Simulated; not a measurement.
## Molecular dynamics of Cs$_{4}$Cu$_{3}$Br$_{12}$

The input (input.yaml):

```yaml
accuracy: low
crystal:
  lattice:
    - [3.87133, -6.45188, 0.0]
    - [3.87133, 6.45188, 0.0]
    - [0.0, 0.0, 12.77953]
  atoms:
    - { symbol: Cs, position: [0.6745, 0.3255, 0.75] }
    - { symbol: Cs, position: [0.3255, 0.6745, 0.25] }
    - { symbol: Cs, position: [0.0139, 0.0139, 0.5] }
    - { symbol: Cs, position: [0.9861, 0.9861, 0.0] }
    - { symbol: Cu, position: [0.6513, 0.3395, 0.1213] }
    - { symbol: Cu, position: [0.3395, 0.6513, 0.8787] }
    - { symbol: Cu, position: [0.6605, 0.3487, 0.3787] }
    - { symbol: Br, position: [0.1894, 0.3388, 0.7205] }
    - { symbol: Br, position: [0.8106, 0.6612, 0.2205] }
    - { symbol: Br, position: [0.6612, 0.8106, 0.7795] }
    - { symbol: Br, position: [0.3388, 0.1894, 0.2795] }
    - { symbol: Br, position: [0.1975, 0.8025, 0.75] }
    - { symbol: Br, position: [0.8025, 0.1975, 0.25] }
    - { symbol: Br, position: [0.5291, 0.5291, 0.5] }
    - { symbol: Br, position: [0.4709, 0.4709, 0.0] }
    - { symbol: Br, position: [0.0007, 0.5221, 0.4738] }
    - { symbol: Br, position: [0.9993, 0.4779, 0.9738] }
    - { symbol: Br, position: [0.4779, 0.9993, 0.0262] }
    - { symbol: Br, position: [0.5221, 0.0007, 0.5262] }
basis:
  ecutwfc: 420.0
kpoints:
  mp_grid: { grid: [2, 2, 1] }
hamiltonian:
  xc: pbe
scf:
  occupations: { method: fermi_dirac, width: 0.05 }
  lower_state_search: "off"
md:
  timestep: 9
  n_steps: 150
  ensemble: nve
  temperature: 650.0
  initial_velocities: maxwell_boltzmann
  seed: 45546
```

Launched with:

```bash
$ dft run input.yaml --threads 2 --pin off --max-ram 5120MiB --backend cpu --events-out ev --progress --plain --runs-dir out
```

It starts from an unrelaxed structure (largest force component 0.67 eV/Å).

Output, in part (step lines):

```
md step     0: t =     0.00 fs  T =   650.0 K  F+E_penalty+E_count = -75973.06145837 eV  E_kin = 1.512342 eV  conserved = -75971.54911639 eV  (14 SCF iters)
md step     1: t =     9.00 fs  T =   639.6 K  F+E_penalty+E_count = -75973.03660841 eV  E_kin = 1.488176 eV  conserved = -75971.54843281 eV  (14 SCF iters)
md step     2: t =    18.00 fs  T =   630.3 K  F+E_penalty+E_count = -75973.01461718 eV  E_kin = 1.466399 eV  conserved = -75971.54821819 eV  (15 SCF iters)
md step     3: t =    27.00 fs  T =   623.5 K  F+E_penalty+E_count = -75972.99907019 eV  E_kin = 1.450615 eV  conserved = -75971.54845493 eV  (16 SCF iters)
md step     4: t =    36.00 fs  T =   618.0 K  F+E_penalty+E_count = -75972.98710058 eV  E_kin = 1.437990 eV  conserved = -75971.54911052 eV  (16 SCF iters)
md step     5: t =    45.00 fs  T =   610.3 K  F+E_penalty+E_count = -75972.97014414 eV  E_kin = 1.420056 eV  conserved = -75971.55008838 eV  (10 SCF iters)
md step     6: t =    54.00 fs  T =   595.2 K  F+E_penalty+E_count = -75972.93595991 eV  E_kin = 1.384851 eV  conserved = -75971.55110936 eV  (9 SCF iters)
md step     7: t =    63.00 fs  T =   568.1 K  F+E_penalty+E_count = -75972.87346981 eV  E_kin = 1.321902 eV  conserved = -75971.55156792 eV  (10 SCF iters)
[... lines left out ...]
md step   150: t =  1350.00 fs  T =   576.4 K  F+E_penalty+E_count = -75972.89115561 eV  E_kin = 1.341118 eV  conserved = -75971.55003770 eV  (18 SCF iters)
```

The steps, from the saved trajectory:

```json
{"time (fs)": "0.0", "T (K)": "650", "potential energy less start (eV)": "0.000", "conserved less start (meV/atom)": "0.00"}
{"time (fs)": "45.0", "T (K)": "610", "potential energy less start (eV)": "0.091", "conserved less start (meV/atom)": "-0.05"}
{"time (fs)": "90.0", "T (K)": "466", "potential energy less start (eV)": "0.432", "conserved less start (meV/atom)": "0.22"}
{"time (fs)": "135.0", "T (K)": "667", "potential energy less start (eV)": "-0.045", "conserved less start (meV/atom)": "-0.26"}
{"time (fs)": "180.0", "T (K)": "506", "potential energy less start (eV)": "0.337", "conserved less start (meV/atom)": "0.10"}
{"time (fs)": "225.0", "T (K)": "454", "potential energy less start (eV)": "0.457", "conserved less start (meV/atom)": "-0.01"}
{"time (fs)": "270.0", "T (K)": "651", "potential energy less start (eV)": "-0.007", "conserved less start (meV/atom)": "-0.25"}
{"time (fs)": "315.0", "T (K)": "611", "potential energy less start (eV)": "0.089", "conserved less start (meV/atom)": "-0.12"}
{"time (fs)": "360.0", "T (K)": "516", "potential energy less start (eV)": "0.310", "conserved less start (meV/atom)": "-0.17"}
{"time (fs)": "405.0", "T (K)": "482", "potential energy less start (eV)": "0.389", "conserved less start (meV/atom)": "-0.09"}
{"time (fs)": "450.0", "T (K)": "497", "potential energy less start (eV)": "0.354", "conserved less start (meV/atom)": "-0.07"}
{"time (fs)": "495.0", "T (K)": "405", "potential energy less start (eV)": "0.573", "conserved less start (meV/atom)": "0.13"}
{"time (fs)": "540.0", "T (K)": "468", "potential energy less start (eV)": "0.424", "conserved less start (meV/atom)": "-0.04"}
{"time (fs)": "585.0", "T (K)": "416", "potential energy less start (eV)": "0.544", "conserved less start (meV/atom)": "-0.05"}
{"time (fs)": "630.0", "T (K)": "501", "potential energy less start (eV)": "0.344", "conserved less start (meV/atom)": "-0.17"}
{"time (fs)": "675.0", "T (K)": "516", "potential energy less start (eV)": "0.316", "conserved less start (meV/atom)": "0.14"}
{"time (fs)": "720.0", "T (K)": "645", "potential energy less start (eV)": "0.008", "conserved less start (meV/atom)": "-0.11"}
{"time (fs)": "765.0", "T (K)": "498", "potential energy less start (eV)": "0.350", "conserved less start (meV/atom)": "-0.23"}
{"time (fs)": "810.0", "T (K)": "393", "potential energy less start (eV)": "0.590", "conserved less start (meV/atom)": "-0.37"}
{"time (fs)": "855.0", "T (K)": "401", "potential energy less start (eV)": "0.574", "conserved less start (meV/atom)": "-0.24"}
{"time (fs)": "900.0", "T (K)": "426", "potential energy less start (eV)": "0.523", "conserved less start (meV/atom)": "0.03"}
{"time (fs)": "945.0", "T (K)": "556", "potential energy less start (eV)": "0.217", "conserved less start (meV/atom)": "-0.05"}
{"time (fs)": "990.0", "T (K)": "491", "potential energy less start (eV)": "0.373", "conserved less start (meV/atom)": "0.20"}
{"time (fs)": "1035.0", "T (K)": "548", "potential energy less start (eV)": "0.236", "conserved less start (meV/atom)": "-0.08"}
{"time (fs)": "1080.0", "T (K)": "400", "potential energy less start (eV)": "0.585", "conserved less start (meV/atom)": "0.21"}
{"time (fs)": "1125.0", "T (K)": "642", "potential energy less start (eV)": "0.012", "conserved less start (meV/atom)": "-0.38"}
{"time (fs)": "1170.0", "T (K)": "558", "potential energy less start (eV)": "0.211", "conserved less start (meV/atom)": "-0.12"}
{"time (fs)": "1215.0", "T (K)": "528", "potential energy less start (eV)": "0.282", "conserved less start (meV/atom)": "-0.10"}
{"time (fs)": "1260.0", "T (K)": "454", "potential energy less start (eV)": "0.457", "conserved less start (meV/atom)": "0.10"}
{"time (fs)": "1305.0", "T (K)": "511", "potential energy less start (eV)": "0.322", "conserved less start (meV/atom)": "-0.07"}
{"time (fs)": "1350.0", "T (K)": "576", "potential energy less start (eV)": "0.170", "conserved less start (meV/atom)": "-0.05"}
```

All steps were run. The conserved energy stayed within 0.38 meV per atom of its start (net change -0.049 meV per atom), so the integration is sound. A run of 1.4 ps of so small a system gives no equilibrium averages. Limits of this set-up: coarse k mesh, odd electron count without spin, low accuracy level.

Mean squared displacements from the first frame to the last, about the centre of mass: Cs 0.30 Å², Cu 0.62 Å², Br 0.30 Å².

Last frame:

```xyz
19
Lattice="3.8713 -6.4519 0.0000 3.8713 6.4519 0.0000 0.0000 0.0000 12.7795" Properties=species:S:1:pos:R:3
Cs 3.149 -2.642 9.611
Cs 4.065 2.376 2.886
Cs 0.112 -0.363 6.483
Cs 7.945 0.235 0.281
Cu 4.292 -2.133 1.441
Cu 3.167 2.408 10.411
Cu 3.739 -1.785 5.352
Br 1.702 0.757 9.623
Br 5.888 -0.994 2.765
Br 5.016 0.893 10.188
Br 2.098 -0.858 3.913
Br 3.401 4.675 9.656
Br 4.159 -3.969 3.025
Br 4.429 0.058 6.301
Br 4.476 -0.213 -0.160
Br 1.699 3.290 6.226
Br 5.907 -3.485 12.341
Br 6.093 3.690 0.369
Br 2.246 -3.587 6.216
```

Time of the run: 23 min on 2 threads of Arm Neoverse V2 (shared host), peak memory 1.3 GiB.
